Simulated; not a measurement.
Molecular dynamics of Na₁₁Ge₄S₁₄, charge -1

input.yaml

```yaml
crystal:
  lattice:
    - [4.623617, -5.319911, 0.0]
    - [4.623617, 5.319911, 0.0]
    - [-3.974823, 0.0, 14.808354]
  atoms:
    - { symbol: Na, position: [-0.10099924, 0.80087945, 0.42429799] }
    - { symbol: Na, position: [0.38654862, 0.83870504, 0.17876118] }
    - { symbol: Na, position: [0.69082631, 0.4333923, 0.53203417] }
    - { symbol: Na, position: [0.98416269, -0.12902761, 0.95402656] }
    - { symbol: Na, position: [0.44639129, -0.11118231, 0.65137545] }
    - { symbol: Na, position: [0.9330463, 0.47558164, 0.8438341] }
    - { symbol: Na, position: [0.39158839, 0.40518136, 0.25850329] }
    - { symbol: Na, position: [0.28186307, 0.41772053, 0.67329099] }
    - { symbol: Na, position: [0.55554285, 0.52544989, -0.05102983] }
    - { symbol: Na, position: [0.4486255, 0.93887657, 0.40286511] }
    - { symbol: Na, position: [-0.15389708, 0.39736127, 0.17203266] }
    - { symbol: Ge, position: [0.88478084, 0.85496864, 0.15741787] }
    - { symbol: Ge, position: [0.08131021, 0.30040463, 0.37777775] }
    - { symbol: Ge, position: [0.26049256, 0.10371684, 0.84208361] }
    - { symbol: Ge, position: [0.86083221, 0.81881406, 0.63140504] }
    - { symbol: S, position: [0.07512886, 0.69367308, 0.55594806] }
    - { symbol: S, position: [0.72826566, 0.23404313, 0.35108396] }
    - { symbol: S, position: [0.18162531, 0.31218938, 0.95003509] }
    - { symbol: S, position: [0.60804974, 0.82170757, 0.51855394] }
    - { symbol: S, position: [1.04514839, 0.64558112, 0.09317739] }
    - { symbol: S, position: [0.24279302, 0.21292308, 0.49872793] }
    - { symbol: S, position: [0.16648099, 0.57387984, 0.34166306] }
    - { symbol: S, position: [0.66889828, 0.67828965, 0.21545944] }
    - { symbol: S, position: [0.74127849, 0.67665523, 0.7282371] }
    - { symbol: S, position: [0.52676173, 0.28933578, 0.80286616] }
    - { symbol: S, position: [0.13234015, 1.02174897, 0.27052792] }
    - { symbol: S, position: [1.04488323, 0.14735364, 0.71860021] }
    - { symbol: S, position: [0.81382515, 0.07575678, 0.06489041] }
    - { symbol: S, position: [0.28276825, 0.8039825, 0.84187847] }
total_charge: -1
basis:
  ecutwfc: 420.0
kpoints:
  mp_grid: { grid: [2, 2, 1] }
hamiltonian:
  xc: pbe
scf:
  occupations: { method: fermi_dirac, width: 0.05 }
  lower_state_search: "off"
md:
  timestep: 3.0
  n_steps: 210
  ensemble: nvt_langevin
  temperature: 1920.0
  initial_velocities: maxwell_boltzmann
  seed: 650397
  friction: 0.005
```

Launched with:

```bash
$ dft run input.yaml --threads 2 --pin off --max-ram 5120MiB --backend cpu --events-out ev --progress --plain --runs-dir out
```

It goes on from the last frame of an earlier run, with new velocities.

Output, in part (step lines):

```
md step     0: t =     0.00 fs  T =  1853.8 K  F+E_penalty+E_count = -46176.25630523 eV  E_kin = 6.949018 eV  (10 SCF iters)
md step     1: t =     3.00 fs  T =  1895.9 K  F+E_penalty+E_count = -46176.19543692 eV  E_kin = 7.106856 eV  (9 SCF iters)
md step     2: t =     6.00 fs  T =  1766.7 K  F+E_penalty+E_count = -46176.06156546 eV  E_kin = 6.622500 eV  (9 SCF iters)
md step     3: t =     9.00 fs  T =  1724.9 K  F+E_penalty+E_count = -46175.87039094 eV  E_kin = 6.465702 eV  (9 SCF iters)
md step     4: t =    12.00 fs  T =  1628.0 K  F+E_penalty+E_count = -46175.65176263 eV  E_kin = 6.102436 eV  (9 SCF iters)
md step     5: t =    15.00 fs  T =  1559.2 K  F+E_penalty+E_count = -46175.44591616 eV  E_kin = 5.844639 eV  (7 SCF iters)
md step     6: t =    18.00 fs  T =  1691.1 K  F+E_penalty+E_count = -46175.25379339 eV  E_kin = 6.339051 eV  (7 SCF iters)
md step     7: t =    21.00 fs  T =  1564.1 K  F+E_penalty+E_count = -46175.02888329 eV  E_kin = 5.863265 eV  (6 SCF iters)
[... lines left out ...]
md step   210: t =   630.00 fs  T =  1435.8 K  F+E_penalty+E_count = -46173.53346676 eV  E_kin = 5.381999 eV  (9 SCF iters)
```

The steps, from the saved trajectory:

```
time (fs)  T (K)  potential energy less start (eV)
        0   1854                             0.000
       21   1564                             1.227
       42   1230                             2.952
       63   1555                             2.221
       84   1589                             2.677
      105   1520                             3.622
      126   1829                             2.986
      147   1946                             3.109
      168   1748                             2.564
      189   1709                             2.038
      210   1797                             1.536
      231   1972                             1.058
      252   1834                             0.545
      273   2026                             1.658
      294   2078                             1.599
      315   2074                             2.301
      336   2205                             3.223
      357   2007                             3.275
      378   2031                             2.921
      399   1845                             3.268
      420   2081                             1.409
      441   1775                             1.380
      462   1649                             1.731
      483   1609                             1.870
      504   1620                             1.699
      525   1660                             1.983
      546   1652                             1.457
      567   1640                             2.780
      588   1904                             2.491
      609   1762                             2.324
      630   1436                             2.723
```

All steps were run. A run of 0.63 ps of so small a system gives no equilibrium averages. Limits of this set-up: no spin, though dangling bonds at a vacancy may carry it, a small cell, in which the defect meets its images, a typed lattice constant that wasn't relaxed here, charged cell in a uniform background, uncorrected.

Mean squared displacements from the first frame to the last, about the centre of mass: Na 1.75 Å², Ge 0.91 Å², S 1.72 Å².

Last frame:

```xyz
29
Lattice="4.6236 -5.3199 0.0000 4.6236 5.3199 0.0000 -3.9748 0.0000 14.8084" Properties=species:S:1:pos:R:3
Na 0.531 4.875 6.292
Na 4.438 3.403 3.748
Na 1.591 -0.769 8.800
Na -0.437 -3.532 13.455
Na -2.336 -2.007 11.330
Na 2.389 -1.495 12.981
Na 2.960 -0.322 4.149
Na -0.896 1.208 10.274
Na 4.013 -0.036 0.908
Na 1.953 2.630 7.018
Na 0.003 2.950 2.426
Ge 6.649 1.353 2.071
Ge -0.103 1.373 4.991
Ge -2.391 -0.299 13.648
Ge 4.414 0.325 10.415
S 0.126 4.213 8.963
S 3.315 -2.912 6.627
S -2.103 1.493 14.796
S 3.936 2.295 9.120
S 6.977 0.202 0.291
S 0.160 -0.396 6.234
S 1.703 2.382 4.590
S 5.297 0.443 3.473
S 2.261 0.327 11.131
S -0.253 -0.726 12.907
S 4.048 5.949 2.780
S 1.641 -4.106 11.302
S 1.995 -1.820 2.218
S 0.582 3.519 13.458
```

The run took 31 min on 2 threads of Intel(R) Xeon(R) 6975P-C (Granite Rapids) (shared host), peak memory 1.8 GiB.
